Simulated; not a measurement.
# BH6NSiZn: a spread of methods and bases, part 2 of 2

Gaussian basis; the settings change from run to run.

## Step 6: SPW92/6-31G

Options: multiplicity 3, a point charge of 1.00 e beside it, high accuracy.

The input, in.yaml:

```yaml
crystal:
  periodic: [false, false, false]
  atoms:
    - {symbol: N, position_ang: [-1.075216, 1.223835, -0.382705]}
    - {symbol: B, position_ang: [0.171196, 0.760955, 0.022001]}
    - {symbol: Si, position_ang: [0.387328, -1.081901, 0.822447]}
    - {symbol: Zn, position_ang: [1.332573, -0.569691, -2.507712]}
    - {symbol: H, position_ang: [-1.909537, 0.660958, -0.376676]}
    - {symbol: H, position_ang: [-1.226250, 2.155220, -0.734328]}
    - {symbol: H, position_ang: [1.725365, -1.680354, 0.555576]}
    - {symbol: H, position_ang: [-0.645259, -2.042277, 0.329299]}
    - {symbol: H, position_ang: [0.232078, -1.008135, 2.308057]}
    - {symbol: H, position_ang: [1.091023, 1.530391, -0.033060]}
basis:
  gaussian: {orbitals: 6-31G, point_charges: [{charge: 1.00, position_ang: [6.578, 0.705, 0.746]}]}
magnetization: {spin_polarized: true, initial_magnetization: 2}
hamiltonian: {xc: {name: SPW92}}
accuracy: high
output: {forces: true}
```

Run with:

```bash
dft run in.yaml --threads 4 --pin off --events-out ev --progress --plain --max-ram 10444MiB
```

The program printed (excerpt; [...] marks lines left out):

```text
Functional definition: SPW92
  name "SPW92"
  cite "Dirac, Proc. Camb. Phil. Soc. 26, 376 (1930) doi:10.1017/S0305004100016108"
  cite "Slater, Phys. Rev. 81, 385 (1951) doi:10.1103/PhysRev.81.385"
  cite "Perdew & Wang, Phys. Rev. B 45, 13244 (1992) doi:10.1103/PhysRevB.45.13244"
[...]
1679 factors; integrals over basis functions are off by at most 5.0e-9 eV
[...]
mean field -58415.02110287 eV, -2146.7124304071 hartree, gradient 9.2e-8 eV, S^2 2.000765; 10 other end points of the search recorded, 0 dependent functions left out
[...]
reference -58415.02110686 eV, -2146.7124305537 hartree; 32, 30 occupied and 40, 42 virtual orbitals, 1679 factors
Total energy: -58415.02110686 eV, -2146.7124305537 hartree
Atom 0 at    -1.075216     1.223835    -0.382705 Å, force    -0.322831    -0.115749    -0.406556 eV/Å
Atom 1 at     0.171196     0.760955     0.022001 Å, force     1.434658    -0.641364    -0.463404 eV/Å
Atom 2 at     0.387328    -1.081901     0.822447 Å, force    -0.148907     0.875724    -0.540456 eV/Å
Atom 3 at     1.332573    -0.569691    -2.507712 Å, force    -0.636333     0.255701     0.918639 eV/Å
Atom 4 at    -1.909537     0.660958    -0.376676 Å, force    -0.622835    -0.476323    -0.005544 eV/Å
Atom 5 at    -1.226250     2.155220    -0.734328 Å, force    -0.070664     0.741351    -0.105310 eV/Å
Atom 6 at     1.725365    -1.680354     0.555576 Å, force     0.543252    -0.331372    -0.032210 eV/Å
Atom 7 at    -0.645259    -2.042277     0.329299 Å, force    -0.251334    -0.377849    -0.177851 eV/Å
Atom 8 at     0.232078    -1.008135     2.308057 Å, force    -0.035250    -0.111072     0.577607 eV/Å
Atom 9 at     1.091023     1.530391    -0.033060 Å, force     0.175263     0.185356     0.228484 eV/Å
Dipole moment:    -0.530625     0.277086    -0.304513 e Å
```

Wall time 12 s (4 threads of Arm Neoverse V1, shared host); peak memory 0.27 GiB.

Largest force 1.638 eV/Å, dipole 3.23 D, ⟨S²⟩ 2.001.

## Step 7: B2PLYP/def2-mTZVPP

in.yaml, as its differences from that of step 6:

```diff
@@ -14,6 +14,4 @@
 basis:
-  gaussian: {orbitals: 6-31G, point_charges: [{charge: 1.00, position_ang: [6.578, 0.705, 0.746]}]}
-magnetization: {spin_polarized: true, initial_magnetization: 2}
-hamiltonian: {xc: {name: SPW92}}
-accuracy: high
+  gaussian: {orbitals: def2-mTZVPP}
+hamiltonian: {xc: {name: B2PLYP}}
 output: {forces: true}
```

Same command.

The program printed (excerpt; [...] marks lines left out):

```text
Functional definition: B2PLYP
  name "B2PLYP"
  cite "Grimme, J. Chem. Phys. 124, 034108 (2006) doi:10.1063/1.2148954"
  cite "Becke, Phys. Rev. A 38, 3098 (1988) doi:10.1103/PhysRevA.38.3098"
  cite "Lee, Yang & Parr, Phys. Rev. B 37, 785 (1988) doi:10.1103/PhysRevB.37.785"
[...]
1297 factors; integrals over basis functions are off by at most 1.2e-3 eV
[...]
mean field -58541.70659800 eV, -2151.3680364826 hartree, gradient 5.1e-6 eV, S^2 0.000000; 0 other end points of the search recorded, 0 dependent functions left out
12 core orbitals not correlated, not the lowest: weight in the atoms' cores, before any rotation towards them, 1.000 or more for the frozen orbitals, at most 0.000 for the correlated occupied ones
reference -58541.70677281 eV, -2151.3680429067 hartree; 19, 19 occupied and 102, 102 virtual orbitals, 1297 factors
[...]
Atom 0 at    -1.075216     1.223835    -0.382705 Å, force    -0.115158     0.050448    -0.029745 eV/Å
Atom 1 at     0.171196     0.760955     0.022001 Å, force     0.312452     0.071806     0.095659 eV/Å
Atom 2 at     0.387328    -1.081901     0.822447 Å, force     0.021851    -0.214622     0.157462 eV/Å
Atom 3 at     1.332573    -0.569691    -2.507712 Å, force     0.044900    -0.025221    -0.133474 eV/Å
Atom 4 at    -1.909537     0.660958    -0.376676 Å, force    -0.049035    -0.005407    -0.009604 eV/Å
Atom 5 at    -1.226250     2.155220    -0.734328 Å, force    -0.029082     0.041221    -0.019247 eV/Å
Atom 6 at     1.725365    -1.680354     0.555576 Å, force    -0.175768     0.072689     0.043629 eV/Å
Atom 7 at    -0.645259    -2.042277     0.329299 Å, force     0.125959     0.117683     0.061826 eV/Å
Atom 8 at     0.232078    -1.008135     2.308057 Å, force     0.015502    -0.012661    -0.178850 eV/Å
Atom 9 at     1.091023     1.530391    -0.033060 Å, force    -0.151620    -0.095937     0.012345 eV/Å
Dipole moment:    -0.355827     0.286190    -0.190907 e Å
```

Run time: 6.5 s. Hardware: 4 threads of Arm Neoverse V1, shared host; peak memory 0.5 GiB.

Largest force 0.335 eV/Å, dipole 2.38 D.

## Step 8: wB97M-V/def2-mTZVPP

This run has a grid of angular degree 11.

in.yaml, as its differences from that of step 7:

```diff
@@ -14,4 +14,3 @@
 basis:
-  gaussian: {orbitals: def2-mTZVPP}
-hamiltonian: {xc: {name: B2PLYP}}
-output: {forces: true}
+  gaussian: {orbitals: def2-mTZVPP, final_grid: {core_spheres: 5, valence_spheres: 4, degree: 11}}
+hamiltonian: {xc: {name: wB97M-V}}
```

The command is unchanged.

The program printed (excerpt; [...] marks lines left out):

```text
Functional definition: wB97M-V
  name "wB97M-V"
  cite "Mardirossian & Head-Gordon, J. Chem. Phys. 144, 214110 (2016) doi:10.1063/1.4952647"
  cite "Becke, J. Chem. Phys. 107, 8554 (1997) doi:10.1063/1.475007"
  cite "Vydrov & Van Voorhis, J. Chem. Phys. 133, 244103 (2010) doi:10.1063/1.3521275"
  # Of w^i u^j: cxij and so on, Table III.
[...]
  gx(w, u) = 1 - cx + cx01*u + cx10*w
  gss(w, u) = css00 + css04*u^4 + css10*w + css20*w^2 + css43*w^4*u^3
  gos(w, u) = cos00 + cos10*w + (cos20 + cos21*u)*w^2 + (cos60 + cos61*u)*w^6
[...]
      + integral(e_c_pw_mod_opposite_spin*gos(b97_w_opposite, b97_u_opposite)) + vv10(b, c)
1335 factors; their error is unknown
316 factors; integrals over basis functions are off by at most 1.0e-5 eV
[...]
mean field -58558.31806385 eV, -2151.9784965927 hartree, gradient 6.1e-5 eV, S^2 0.000000; 0 other end points of the search recorded, 0 dependent functions left out
reference -58558.31812543 eV, -2151.9784988559 hartree; 31, 31 occupied and 102, 102 virtual orbitals, 1335 factors
Total energy: -58558.31812543 eV, -2151.9784988559 hartree
```

It took 3.3 s on 4 threads of Arm Neoverse V1, shared host; peak memory 0.3 GiB.

## Step 9: BHLYP/def2-TZVPD

Options: charge -1, multiplicity 2, a grid of angular degree 11, D3(BJ) with three-body dispersion.

in.yaml, as its differences from that of step 8:

```diff
@@ -14,3 +14,6 @@
 basis:
-  gaussian: {orbitals: def2-mTZVPP, final_grid: {core_spheres: 5, valence_spheres: 4, degree: 11}}
-hamiltonian: {xc: {name: wB97M-V}}
+  gaussian: {orbitals: def2-TZVPD, final_grid: {core_spheres: 5, valence_spheres: 4, degree: 11}}
+total_charge: -1
+magnetization: {spin_polarized: true, initial_magnetization: 1}
+hamiltonian: {xc: {name: BHLYP}, dispersion: d3bjatm}
+output: {forces: true}
```

The command is unchanged.

The program printed (excerpt; [...] marks lines left out):

```text
Functional definition: BHLYP
  name "BHLYP"
  cite "Becke, J. Chem. Phys. 98, 1372 (1993) doi:10.1063/1.464304"
  cite "Becke, Phys. Rev. A 38, 3098 (1988) doi:10.1103/PhysRevA.38.3098"
  cite "Lee, Yang & Parr, Phys. Rev. B 37, 785 (1988) doi:10.1103/PhysRevB.37.785"
[...]
1594 factors; their error is unknown
[...]
mean field -58560.56284867 eV, -2152.0609909135 hartree, gradient 1.7e-6 eV, S^2 0.758323; 6 other end points of the search recorded, 0 dependent functions left out
[...]
reference -58560.56305485 eV, -2152.0609984906 hartree; 32, 31 occupied and 190, 191 virtual orbitals, 1594 factors
Total energy: -58560.92138452 eV, -2152.0741668628 hartree
Atom 0 at    -1.075216     1.223835    -0.382705 Å, force    -1.809047     0.844033    -0.268754 eV/Å
Atom 1 at     0.171196     0.760955     0.022001 Å, force     1.510767    -1.021332    -0.043746 eV/Å
Atom 2 at     0.387328    -1.081901     0.822447 Å, force     0.175381     0.886876    -0.523571 eV/Å
Atom 3 at     1.332573    -0.569691    -2.507712 Å, force    -0.102128     0.074549     0.101071 eV/Å
Atom 4 at    -1.909537     0.660958    -0.376676 Å, force     0.411949     0.256244    -0.067995 eV/Å
Atom 5 at    -1.226250     2.155220    -0.734328 Å, force     0.043018    -0.513332     0.050648 eV/Å
Atom 6 at     1.725365    -1.680354     0.555576 Å, force    -0.134741    -0.045197     0.234904 eV/Å
Atom 7 at    -0.645259    -2.042277     0.329299 Å, force     0.028681     0.006216     0.162496 eV/Å
Atom 8 at     0.232078    -1.008135     2.308057 Å, force    -0.035670    -0.409456     0.203116 eV/Å
Atom 9 at     1.091023     1.530391    -0.033060 Å, force    -0.088210    -0.078600     0.151830 eV/Å
Dipole moment:    -0.678365     0.433822     0.806728 e Å
```

Run time: 26 s. Hardware: 4 threads of Arm Neoverse V1, shared host; peak memory 1.2 GiB.

Largest force 2.014 eV/Å, ⟨S²⟩ 0.758.

## Step 10: CAM-B3LYP/x2c-TZVPPall

This run has finite nuclei, D4 dispersion, the search for lower states set to light.

in.yaml, as its differences from that of step 9:

```diff
@@ -14,6 +14,4 @@
 basis:
-  gaussian: {orbitals: def2-TZVPD, final_grid: {core_spheres: 5, valence_spheres: 4, degree: 11}}
-total_charge: -1
-magnetization: {spin_polarized: true, initial_magnetization: 1}
-hamiltonian: {xc: {name: BHLYP}, dispersion: d3bjatm}
-output: {forces: true}
+  gaussian: {orbitals: x2c-TZVPPall, nuclear_model: gaussian}
+hamiltonian: {xc: {name: CAM-B3LYP}, dispersion: d4}
+scf: {lower_state_search: light}
```

Same command.

The program printed (excerpt; [...] marks lines left out):

```text
Functional definition: CAM-B3LYP
  name "CAM-B3LYP"
  cite "Yanai, Tew & Handy, Chem. Phys. Lett. 393, 51 (2004) doi:10.1016/j.cplett.2004.06.011"
  cite "Iikura, Tsuneda, Yanai & Hirao, J. Chem. Phys. 115, 3540 (2001) doi:10.1063/1.1383587"
  cite "Becke, Phys. Rev. A 38, 3098 (1988) doi:10.1103/PhysRevA.38.3098"
  cite "Lee, Yang & Parr, Phys. Rev. B 37, 785 (1988) doi:10.1103/PhysRevB.37.785"
  cite "Vosko, Wilk & Nusair, Can. J. Phys. 58, 1200 (1980) doi:10.1139/p80-159"
[...]
  # Exact exchange under (alpha + beta erf(omega r))/r, Becke's under what is left of 1/r.
[...]
1522 factors; their error is unknown
342 factors; integrals over basis functions are off by at most 4.0e-5 eV
[...]
mean field -59032.43656480 eV, -2169.4020301336 hartree, gradient 3.8e-5 eV, S^2 0.000000; 0 other end points of the search recorded, 0 dependent functions left out
reference -59032.43670347 eV, -2169.4020352299 hartree; 31, 31 occupied and 221, 221 virtual orbitals, 1522 factors
Total energy: -59032.65521862 eV, -2169.4100655134 hartree
Relativity: scalar
```

It took 3.7 s on 4 threads of Arm Neoverse V1, shared host; peak memory 0.61 GiB.

## Step 11: All runs side by side

| level | charge | multiplicity | geometry | functions | energy (eV) | time |
| --- | --- | --- | --- | --- | --- | --- |
| LC-wPBE/def2-SVP | 1 | 2 | relaxed, point charge | 107 | -58530.597 | 9 s |
| revPBE/def2-TZVPD | 0 | 1 | scaled | 222 | -58557.276 | 3.6 s |
| B97/def2-mTZVP | 0 | 1 | relaxed | 111 | -58558.546 | 3.7 s |
| LC-wPBE/def2-SVP | -1 | 2 | relaxed | 107 | -58539.391 | 2.9 s |
| SPW92/6-31G | 0 | 3 | relaxed, point charge | 72 | -58415.021 | 12 s |
| B2PLYP/def2-mTZVPP | 0 | 1 | relaxed | 133 | -58549.543 | 6.5 s |
| wB97M-V/def2-mTZVPP | 0 | 1 | relaxed | 133 | -58558.318 | 3.3 s |
| BHLYP/def2-TZVPD | -1 | 2 | relaxed | 222 | -58560.921 | 26 s |
| CAM-B3LYP/x2c-TZVPPall | 0 | 1 | relaxed | 252 | -59032.655 | 3.7 s |

## Step 12: What came out

What follows sums up all 2 parts.

| quantity | value |
| --- | --- |
| runs | 9 |
| quickest | LC-wPBE/def2-SVP, 2.9 s |
| slowest | BHLYP/def2-TZVPD, 26 s |
| spread of total energies, same state and geometry | 483.1 eV |
| dipole, same state and geometry | 2.38 to 2.49 D |

What this shows: BHLYP/def2-TZVPD took 9 times as long as LC-wPBE/def2-SVP. The jobs differ in tasks and options as well as level. The totals spread over 483 eV; they can't be compared across methods or bases. Some of these runs are scalar-relativistic and others not, which shifts the totals of all-electron atoms past neon by several eV an atom and more; core potentials, where a basis has them, take the core out of the total altogether. At the PBE0-D4/def2-TZVP geometry and in the same state, the sound runs without point charges leave forces up to 0.33 eV/Å (B2PLYP/def2-mTZVPP), against 2.6 eV/Å where the atoms were moved.
